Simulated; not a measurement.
# H4C: candidate structures, part 3 of 3

Aim: relax 2 candidate structures of H4C by the same steps and rank them by energy.

DFT PBE, scalar-relativistic, plane waves, PAW. Earlier steps stand in the parts before.

## (9) Relaxing cell and atoms (candidate B)

input.yaml

```yaml
crystal:
  lattice:
    - [-1.4061140115, 1.4061140115, 4.515766602]
    - [1.4061140115, -1.4061140115, 4.515766602]
    - [1.4061140115, 1.4061140115, -4.515766602]
  atoms:
    - { symbol: H, position: [0.1235016809, 0.1235016809, 0.0] }
    - { symbol: H, position: [0.8764983191, 0.8764983191, 0.0] }
    - { symbol: H, position: [0.5, 0.0, 0.5] }
    - { symbol: H, position: [0.0, 0.5, 0.5] }
    - { symbol: C, position: [0.0, 0.0, 0.0] }
basis:
  ecutwfc: 420
kpoints:
  mp_grid: { grid: [18, 18, 18] }
hamiltonian:
  xc: pbe
scf:
  occupations: { method: gaussian, width: 0.1 }
output:
  forces: true
  stress: true
  eigenvalues: true
relax:
  adjacent_minimum: "off"
  f_tol: 0.01
  max_steps: 80
  cell: { stress_tol: 0.05 }
```

Command:

```console
$ dft run input.yaml --threads 1 --pin off --max-ram 2560MiB --backend cpu --events-out ev --progress --plain --runs-dir out
```

Log:

```text
Warning: RAYON_NUM_THREADS=1 ignored (pool sized by the plan → 1); use --threads N
basis.fft_grid_basis auto: the FFT boxes are laid along the combinations [[1, 0, 1], [0, 1, 1], [0, 0, 1]] of the cell's own vectors, 2.812, 2.812 and 4.934 Å long. The dense box has 20×20×36 points. Along the cell's own vectors, as sized, it would have 36×36×36, 3.24 times as many. Of the 16 symmetry operations that the crystal satisfies within crystal.symmetry.tolerance (time reversal apart; of a slab, those that keep its plane) the dense box along the cell's own vectors carries 16, and the one as laid loses 12 of those. basis.fft_grid_basis: typed keeps the cell's own vectors: state it where this run's energies or levels are differenced outside the engine with another run's, or held beside a run that keeps those vectors.
Engine: dft, aarch64-unknown-linux-gnu
Pseudopotentials: kind: paw
Pseudopotential: H, paw, valence charge 1, recommended cutoff 420 eV (normal), H.paw
Pseudopotential: C, paw, valence charge 4, recommended cutoff 420 eV (normal), C.paw
Functional definition: PBE
  parameter kappa = 0.804
  parameter beta = 0.06672455060314922
  exchange = pbe_x(kappa = kappa, mu = beta*pi^2/3)
  correlation = pbe_c(beta = beta)
Crystal: 5 atoms, lattice volume = 35.714 Å³
Basis set: ecut = 420 eV, 723 PW (Γ), FFT grids on a1+a3, a2+a3, a3, exchange–correlation on 40×40×72 points (8 copies of the dense FFT grid, shifted against one another)
Bands: 9, of which v1, the nominal top of the filled ones, is band 4 counted from 1 (3 counted from 0)
Symmetry: 16 space group operations
Space group: I4/mmm (ITA 139), of the structure as read, at distance tolerance 3.3e-5 Å
k-points: 480 of 5832
Non-local potential: H, projectors of the file, l = 0: 2, l = 1: 1
Non-local potential: C, projectors of the file, l = 0: 2, l = 1: 2, l = 2: 1
PAW form: soft (Blöchl's): semilocal exchange-correlation on the pseudo side does not see the compensation charge
PAW one-centre angular grid: H, 110 points (default); XC on 64 Gauss nodes
PAW one-centre angular grid: C, 110 points (default); XC on 64 Gauss nodes
Initial density: superposition of atomic densities (neutral atoms: chi_scale 0, normalization atom), corrected by the library's trained network
Initial wavefunctions: pseudopotential atomic-orbital guess
Functional: x = pbe(κ = 0.804, μ = 0.2195149727645171), c = pbe(β = 0.06672455060314922)
SCF iter   1: F=—  HF=-311.675102 eV  |F-HF|=—  |Δ(HF+E_count)|=         —  Δρ=9.50e-3  dr2=3.56e-2  ethr=1.77e-3  ⟨swp⟩=4.0  Hψ=26474  notcnv=0
preconditioner: auto → LDOS  [metal: Δε(μ)=0.043 eV  Ē_g=14.931 eV  σ=0.100 eV  W_gap=0.23  n_scr=2 (ndim 8)  ℏωp=17.6 eV  f_vac=0.108  D(μ)=0.40/eV (n_scr^D=2)  β→1.0]
SCF iter   2: F=—  HF=-311.676870 eV  |F-HF|=—  |Δ(HF+E_count)|=   1.77e-3  Δρ=5.16e-3  dr2=9.26e-3  ethr=4.45e-4  ⟨swp⟩=2.8  Hψ=11248  notcnv=0  defer=401
SCF iter   3: F=—  HF=-311.674940 eV  |F-HF|=—  |Δ(HF+E_count)|=   1.93e-3  Δρ=4.76e-4  dr2=7.20e-5  ethr=1.16e-4  ⟨swp⟩=2.5  Hψ=6019  notcnv=0  defer=401
SCF iter   4: F=—  HF=-311.674996 eV  |F-HF|=—  |Δ(HF+E_count)|=   5.65e-5  Δρ=7.42e-5  dr2=1.14e-6  ethr=9.00e-7  ⟨swp⟩=2.5  Hψ=5884  notcnv=0  defer=400
iter 5 did not close the SCF: its close was put off for the readings that it lacked (scf_convergence_deferred on its scf_iter line)
SCF iter   5: F=-311.674999 eV  HF=-311.674999 eV  |F-HF|=6.52e-8  |Δ(HF+E_count)|=   2.89e-6  Δρ=8.76e-6  dr2=2.13e-8  ethr=1.43e-8  ⟨swp⟩=2.0  Hψ=5795  notcnv=0  defer=400
SCF iter   6: F=-311.674999 eV  HF=-311.674999 eV  |F-HF|=2.42e-10  |Δ(HF+E_count)|=   7.18e-8  Δρ=1.39e-6  dr2=1.45e-9  ethr=2.66e-10  ⟨swp⟩=5.3  Hψ=19484  notcnv=0
SCF 1 converged in 6 iterations: F = -311.674999 eV  dr2 = 1.45e-9
relax step   1: F+E_penalty+E_count = -311.67499944 eV  Δ(F+E_penalty+E_count) = +0.000e0 eV  max|allowed force component| = 3.476e-1 eV/Å  Δτ_max = 0.0000 Å  P = +0.231 GPa  Ω = 35.714 Å³  (6 SCF iters, dr2 threshold 1.00e-7 eV, accepted)
Crystal: 5 atoms, lattice volume = 36.260 Å³
Basis set: ecut = 420 eV, 731 PW (Γ), FFT grids on a1+a3, a2+a3, a3, exchange–correlation on 40×40×72 points (8 copies of the dense FFT grid, shifted against one another)
Initial density: handed on by an earlier stage of this run
Initial wavefunctions: those handed on with the density
iter 1 solved again at ethr=9.13e-6 eV; its pass at ethr=3.10e-3 eV (dr2=7.31e-4 eV) is discarded
SCF iter   1: F=—  HF=-311.682544 eV  |F-HF|=—  |Δ(HF+E_count)|=         —  Δρ=2.09e-3  dr2=7.46e-4  ethr=9.13e-6  ⟨swp⟩=2.2  Hψ=36304  notcnv=0
preconditioner: auto → LDOS  [metal: Δε(μ)=0.011 eV  Ē_g=14.800 eV  σ=0.100 eV  W_gap=0.06  n_scr=2 (ndim 8)  ℏωp=17.4 eV  f_vac=0.125  D(μ)=0.44/eV (n_scr^D=2)  β→1.0]
SCF iter   2: F=—  HF=-311.682617 eV  |F-HF|=—  |Δ(HF+E_count)|=   7.32e-5  Δρ=5.50e-4  dr2=1.16e-4  ethr=9.13e-6  ⟨swp⟩=2.3  Hψ=6213  notcnv=0
SCF iter   3: F=—  HF=-311.682594 eV  |F-HF|=—  |Δ(HF+E_count)|=   2.29e-5  Δρ=1.71e-4  dr2=7.59e-6  ethr=1.45e-6  ⟨swp⟩=2.6  Hψ=6299  notcnv=0
SCF iter   4: F=-311.682593 eV  HF=-311.682593 eV  |F-HF|=8.80e-8  |Δ(HF+E_count)|=   7.49e-7  Δρ=3.60e-5  dr2=3.07e-7  ethr=6.25e-9  ⟨swp⟩=3.6  Hψ=20904  notcnv=0
SCF 2 converged in 4 iterations: F = -311.682593 eV  dr2 = 3.07e-7
relax step   2: F+E_penalty+E_count = -311.68259329 eV  Δ(F+E_penalty+E_count) = -7.594e-3 eV  max|allowed force component| = 1.919e-1 eV/Å  Δτ_max = 0.0113 Å  P = +0.171 GPa  Ω = 36.260 Å³  energy of the carried Pulay correction = -1.202e-3 eV  (4 SCF iters, dr2 threshold 5.00e-7 eV, accepted)
Crystal: 5 atoms, lattice volume = 37.080 Å³
iter 1 solved again at ethr=1.67e-5 eV; its pass at ethr=3.10e-3 eV (dr2=1.33e-3 eV) is discarded
SCF iter   1: F=—  HF=-311.684670 eV  |F-HF|=—  |Δ(HF+E_count)|=         —  Δρ=2.84e-3  dr2=1.35e-3  ethr=1.67e-5  ⟨swp⟩=1.8  Hψ=36190  notcnv=0
preconditioner: auto → LDOS  [metal: Δε(μ)=0.070 eV  Ē_g=14.718 eV  σ=0.100 eV  W_gap=0.38  n_scr=2 (ndim 8)  ℏωp=17.2 eV  f_vac=0.161  D(μ)=0.41/eV (n_scr^D=2)  β→1.0]
SCF iter   2: F=—  HF=-311.684821 eV  |F-HF|=—  |Δ(HF+E_count)|=   1.51e-4  Δρ=6.46e-4  dr2=1.76e-4  ethr=1.67e-5  ⟨swp⟩=2.1  Hψ=6022  notcnv=0
SCF iter   3: F=—  HF=-311.684793 eV  |F-HF|=—  |Δ(HF+E_count)|=   2.86e-5  Δρ=2.93e-4  dr2=2.48e-5  ethr=2.21e-6  ⟨swp⟩=2.5  Hψ=6256  notcnv=0
SCF iter   4: F=—  HF=-311.684789 eV  |F-HF|=—  |Δ(HF+E_count)|=   3.20e-6  Δρ=1.13e-4  dr2=3.49e-6  ethr=3.10e-7  ⟨swp⟩=1.5  Hψ=4916  notcnv=0
SCF iter   5: F=-311.684789 eV  HF=-311.684789 eV  |F-HF|=8.49e-8  |Δ(HF+E_count)|=   6.34e-7  Δρ=2.64e-5  dr2=1.74e-7  ethr=6.25e-9  ⟨swp⟩=5.8  Hψ=21502  notcnv=0
SCF 3 converged in 5 iterations: F = -311.684789 eV  dr2 = 1.74e-7
relax step   3: F+E_penalty+E_count = -311.68478868 eV  Δ(F+E_penalty+E_count) = -2.195e-3 eV  max|allowed force component| = 2.374e-2 eV/Å  Δτ_max = 0.0163 Å  P = +0.075 GPa  Ω = 37.080 Å³  energy of the carried Pulay correction = -2.973e-3 eV  (5 SCF iters, dr2 threshold 5.00e-7 eV, accepted)
[... from here on, the SCF cycles and remarks between the steps are left out ...]
relax step   4: F+E_penalty+E_count = -311.68464865 eV  Δ(F+E_penalty+E_count) = +1.400e-4 eV  max|allowed force component| = 6.850e-3 eV/Å  Δτ_max = 0.0001 Å  P = -0.093 GPa  Ω = 37.149 Å³  energy of the carried Pulay correction = -3.120e-3 eV  (4 SCF iters, dr2 threshold 1.33e-7 eV, accepted)
relax step   5: F+E_penalty+E_count = -311.68481025 eV  Δ(F+E_penalty+E_count) = -1.616e-4 eV  max|allowed force component| = 5.929e-4 eV/Å  Δτ_max = 0.0006 Å  P = -0.001 GPa  Ω = 37.081 Å³  energy of the carried Pulay correction = -2.974e-3 eV  (4 SCF iters, dr2 threshold 2.64e-8 eV, accepted)
relax step   6: F+E_penalty+E_count = -311.68837260 eV  Δ(F+E_penalty+E_count) = -3.562e-3 eV  max|allowed force component| = 2.734e-3 eV/Å  Δτ_max = 0.0000 Å  P = +0.114 GPa  Ω = 37.081 Å³  stress off target by 1.45e-1 GPa  SCF on the basis re-selected at this cell (its energy is not comparable with the rows above)  (6 SCF iters)
relax step   7: F+E_penalty+E_count = -311.68807502 eV  Δ(F+E_penalty+E_count) = +2.976e-4 eV  max|allowed force component| = 2.971e-3 eV/Å  Δτ_max = 0.0030 Å  P = +0.003 GPa  Ω = 37.249 Å³  energy of the carried Pulay correction = -3.709e-4 eV  (4 SCF iters, dr2 threshold 5.26e-8 eV, accepted)
relax step   8: F+E_penalty+E_count = -311.68784794 eV  Δ(F+E_penalty+E_count) = +2.271e-4 eV  max|allowed force component| = 2.042e-3 eV/Å  Δτ_max = 0.0030 Å  P = -0.027 GPa  Ω = 37.367 Å³  energy of the carried Pulay correction = -6.265e-4 eV  (6 SCF iters, accepted)
relax step   9: F+E_penalty+E_count = -311.68761155 eV  Δ(F+E_penalty+E_count) = +2.364e-4 eV  max|allowed force component| = 1.350e-4 eV/Å  Δτ_max = 0.0044 Å  P = +0.001 GPa  Ω = 37.497 Å³  energy of the carried Pulay correction = -8.953e-4 eV  (5 SCF iters, dr2 threshold 7.00e-9 eV, accepted)
relax step  10: F+E_penalty+E_count = -311.68744937 eV  Δ(F+E_penalty+E_count) = +1.622e-4 eV  max|allowed force component| = 5.517e-4 eV/Å  Δτ_max = 0.0024 Å  P = +0.003 GPa  Ω = 37.575 Å³  energy of the carried Pulay correction = -1.062e-3 eV  (6 SCF iters, accepted)
iter 1 solved again at ethr=6.72e-8 eV; its pass at ethr=3.10e-3 eV (dr2=5.37e-6 eV) is discarded
SCF iter   1: F=—  HF=-311.688488 eV  |F-HF|=—  |Δ(HF+E_count)|=         —  Δρ=8.39e-5  dr2=2.19e-7  ethr=6.72e-8  ⟨swp⟩=3.1  Hψ=38284  notcnv=0
preconditioner: auto → LDOS  [metal: Δε(μ)=0.070 eV  Ē_g=14.663 eV  σ=0.100 eV  W_gap=0.38  n_scr=2 (ndim 8)  ℏωp=17.1 eV  f_vac=0.166  D(μ)=0.42/eV (n_scr^D=2)  β→1.0]
SCF iter   2: F=—  HF=-311.688559 eV  |F-HF|=—  |Δ(HF+E_count)|=   7.09e-5  Δρ=6.90e-6  dr2=1.44e-8  ethr=2.73e-9  ⟨swp⟩=2.0  Hψ=6261  notcnv=0
SCF iter   3: F=—  HF=-311.688559 eV  |F-HF|=—  |Δ(HF+E_count)|=   2.37e-9  Δρ=3.30e-6  dr2=3.80e-9  ethr=1.80e-10  ⟨swp⟩=2.1  Hψ=6052  notcnv=0
SCF iter   4: F=—  HF=-311.688559 eV  |F-HF|=—  |Δ(HF+E_count)|=  7.26e-10  Δρ=1.41e-6  dr2=7.08e-10  ethr=4.75e-11  ⟨swp⟩=1.2  Hψ=4553  notcnv=0
SCF iter   5: F=-311.688559 eV  HF=-311.688559 eV  |F-HF|=1.43e-11  |Δ(HF+E_count)|=  5.07e-11  Δρ=3.04e-7  dr2=3.21e-11  ethr=1.00e-12  ⟨swp⟩=3.3  Hψ=15798  notcnv=0
SCF 11 converged in 5 iterations: F = -311.688559 eV  dr2 = 3.21e-11
relax step  11: F+E_penalty+E_count = -311.68855876 eV  Δ(F+E_penalty+E_count) = -1.109e-3 eV  max|allowed force component| = 8.770e-4 eV/Å  Δτ_max = 0.0000 Å  P = +0.013 GPa  Ω = 37.575 Å³  stress off target by 3.17e-2 GPa  SCF on the basis re-selected at this cell (its energy is not comparable with the rows above)  (5 SCF iters)
basis re-selected at this cell: Δ(F+E_penalty+E_count) = -1.109e-3 eV, ΔP = +0.009 GPa vs the last step (what re-selecting the basis moved, of the pressure what is left beyond the Pulay correction that the steps carried, after the strain that the cell walked since its last selection, with what the two solves' SCF thresholds leave and, on support functions, any second-order correction that the steps lacked; it is no measure of the basis error at this ecutwfc). This SCF's stress stands 3.17e-2 GPa from its target on what of the cell is left free (relax.cell.stress_tol is 5.00e-2 GPa) and its largest allowed force component is 8.77e-4 eV/Å (relax.f_tol is 1.00e-2 eV/Å): within both
SCF converged after 5 iterations
Free energy (F): -311.688559 eV
Harris-Foulkes:  -311.688559 eV  (|F-HF|=1.43e-11)
Internal energy: -311.686461 eV  (E = F + TS)
E sigma→0 (E₀):  -311.687510 eV
Entropy (-TS):   -0.002098 eV (-0.420 meV/atom)
Fermi energy:    1.884741 eV
--- Per-component energies (eV) ---
  E_band       = -50.199815
  E_kinetic    = 143.564126
  E_local      = -326.277820  (includes V_loc(G=0)·N_el)
  E_nonlocal   = 32.689213
  E_hartree    = 106.930419
  E_xc         = -83.282793
  E_vxc        = -105.056565  (∫ρ·V_xc dr)
  E_paw        = -101.094705  (= ΣΔE_a)
  E_vpaw       = -8.974795  (= ΣTr[D̂ρ^β])
  E_aug_tail   = -0.004735  (compensation charges beyond the density's cutoff)
  E_ewald      = -84.210165
  E_smearing   = -0.002098  (= −TS)
  E_closure    = 0.000000  (closes the sum)
  Σ components = -311.688559   (vs F -311.688559, Δ=0.00e0)
--- Forces (eV/Å), atoms counted from 1 ---
  atom   1  H     -0.00000000    -0.00000000    -0.00087701
  atom   2  H      0.00000000     0.00000000     0.00087701
  atom   3  H      0.00000000     0.00000000    -0.00000000
  atom   4  H      0.00000000     0.00000000     0.00000000
  atom   5  C      0.00000000     0.00000000     0.00000000
  max |Σ_I F_I| component: 1.08e-19 eV/Å
--- Stress (GPa, compression-positive) ---
        0.003364       0.000000       0.000000
        0.000000       0.003364      -0.000000
        0.000000      -0.000000       0.031677
  P = ⅓ Tr σ = 0.0128 GPa (0.128 kbar)
--- Band table (eV; the first three rows and the last of 480) ---
  k-point 0: bands = ["-14.2221", "-7.1408", "0.6391", "1.5714", "1.5714", "2.9182", "5.0998", "11.2583", "15.4816"]
  k-point 1: bands = ["-14.1450", "-7.1051", "0.3945", "0.4878", "1.4649", "4.1489", "5.6227", "11.1076", "14.8176"]
  k-point 2: bands = ["-13.9162", "-7.0023", "-0.9143", "-0.4107", "1.6146", "5.9858", "6.7779", "10.6998", "14.0747"]
  k-point 479: bands = ["-14.1440", "-7.6420", "1.5530", "1.5530", "2.7660", "2.8971", "4.5900", "8.3323", "15.7425"]
--- Relaxed structure (9 steps of the walk, 9 accepted, 2 SCFs on fresh bases) ---
  F+E_penalty+E_count = -311.68855876 eV   max|allowed force component| = 8.770e-4 eV/Å   (the final SCF, on the basis selected at the relaxed cell)
  cell:  # Å, volume = 37.5746 Å³
    - [-1.4277240824858284, 1.4277240824858284, 4.608357789473575]
    - [1.4277240824858284, -1.4277240824858284, 4.608357789473575]
    - [1.4277240824858284, 1.4277240824858284, -4.608357789473575]
  atoms:
    - { symbol: H, position: [0.11910049148642832, 0.11910049148642832, -1.1531857312870227e-35] }
    - { symbol: H, position: [0.8808995085135718, 0.8808995085135718, -1.287133719339111e-35] }
    - { symbol: H, position: [0.5, 6.722592973726533e-20, 0.5] }
    - { symbol: H, position: [6.722592973726532e-20, 0.5, 0.5] }
    - { symbol: C, position: [6.72259297372653e-20, 6.72259297372653e-20, 1.3776558699473589e-36] }
```

Run time: 85 s. Hardware: 1 thread of Arm Neoverse V2, shared host; peak memory 0.46 GiB.

The steps of the relaxation:

```
step  energy from step 1 (eV/cell)  largest force component (eV/Å)  pressure (GPa)  volume (Å³)
   1                        0.0000                          0.3476            0.23        35.71
   2                       -0.0076                          0.1919            0.17        36.26
   3                       -0.0098                          0.0237            0.07        37.08
   4                       -0.0096                          0.0069           -0.09        37.15
   5                       -0.0098                          0.0006            0.00        37.08
   6                       -0.0134                          0.0027            0.11        37.08
   7                       -0.0131                          0.0030            0.00        37.25
   8                       -0.0128                          0.0020           -0.03        37.37
   9                       -0.0126                          0.0001            0.00        37.50
  10                       -0.0125                          0.0006            0.00        37.57
  11                       -0.0136                          0.0009            0.01        37.57
```

Step 1 is the start. Steps 6, 11 each repeat the geometry before them on a plane-wave basis chosen anew, so the energy can jump there without any move.

Lengths and angles in the start's conventional setting:

|  | before | after | change |
| --- | --- | --- | --- |
| a (Å) | 2.812 | 2.855 | +1.5 % |
| b (Å) | 2.812 | 2.855 | +1.5 % |
| c (Å) | 9.032 | 9.217 | +2.1 % |
| volume (Å³/atom) | 7.14 | 7.51 | +5.2 % |
| shortest distance (Å) | 1.115 | 1.098 | -1.6 % |
| space group (0.01 Å) | I4/mmm | I4/mmm | same |

The run keeps the 16 symmetry operations of the start, so it could not have lowered the symmetry.

## (10) Changing settings: ecutrho_ratio 12, chi_scale 0.3, accuracy high, ecutwfc left out

input.yaml

```yaml
crystal:
  lattice:
    - [-1.4277240825, 1.4277240825, 4.6083577895]
    - [1.4277240825, -1.4277240825, 4.6083577895]
    - [1.4277240825, 1.4277240825, -4.6083577895]
  atoms:
    - { symbol: H, position: [0.1191004915, 0.1191004915, 0.0] }
    - { symbol: H, position: [0.8808995085, 0.8808995085, 0.0] }
    - { symbol: H, position: [0.5, 0.0, 0.5] }
    - { symbol: H, position: [0.0, 0.5, 0.5] }
    - { symbol: C, position: [0.0, 0.0, 0.0] }
basis:
  ecutrho_ratio: 12
kpoints:
  mp_grid: { grid: [18, 18, 18] }
hamiltonian:
  xc: pbe
scf:
  occupations: { method: gaussian, width: 0.1 }
  initial_density: { chi_scale: 0.3 }
output:
  forces: true
  eigenvalues: true
  stress: true
accuracy: high
```

Command:

```console
$ dft run input.yaml --threads 1 --pin off --max-ram 2560MiB --backend cpu --events-out ev --progress --plain --runs-dir out
```

Log, cut to the lines that bear on the results:

```text
Warning: RAYON_NUM_THREADS=1 ignored (pool sized by the plan → 1); use --threads N
[...]
[... 4 set-up lines as earlier in the session ...]
[...]
Crystal: 5 atoms, lattice volume = 37.575 Å³
[...]
  atom   4  H      0.00000000    -0.00000000    -0.00000000
  atom   5  C     -0.00000000     0.00000000    -0.00000000
[...]
--- Stress (GPa, compression-positive) ---
        0.003379       0.000000       0.000000
        0.000000       0.003379       0.000000
        0.000000       0.000000       0.031740
  P = ⅓ Tr σ = 0.0128 GPa (0.128 kbar)
--- Band table (eV; the first three rows and the last of 480) ---
  k-point 0: bands = ["-14.2221", "-7.1408", "0.6391", "1.5714", "1.5714", "2.9182", "5.0998", "11.2583", "15.4816"]
[...]
```

It took 10 s on 1 thread of Arm Neoverse V2, shared host; peak memory 0.49 GiB.

| run | ending | energy change | pressure (GPa) | gap (eV) | force (eV/Å) | cycles | time |
| --- | --- | --- | --- | --- | --- | --- | --- |
| step 9 | converged | 0 | 0.0 | 0.00 | 0.00 | - | 85 s |
| variant | converged | 0.0 meV/atom | 0.0 | 0.00 | 0.00 | 9 | 10 s |

Changing the numerical grids, start and accuracy level hardly moves the energy: 0.0 meV/atom.

## (11) Results

The summary covers parts 1 to 3.

Formation energies count from the elements, computed with the same settings in runs not shown here.

```
candidate                                                             start  space group at the end  atoms  volume (Å³/atom)  energy above the lowest (meV/atom)  gap on the mesh (eV)  formation energy (eV/atom)
        A  structure listed in a database for this formula (I-43m, No. 217)                   I-43m      5             12.54                                 0.0                  7.63                      -0.261
        B                                       SnF4 type (I4/mmm, No. 139)                  I4/mmm      5              7.51                               810.6                  0.00                      +0.549
```

The lowest is A, in I-43m; B follows 811 meV/atom higher. The ranking holds among these candidates alone. With -0.26 eV/atom the lowest lies under the elements, which doesn't yet make it stable against other compounds of them.

The gaps are Kohn-Sham values of a semilocal functional, not quasiparticle or optical gaps. Such gaps usually fall short of the measured ones.
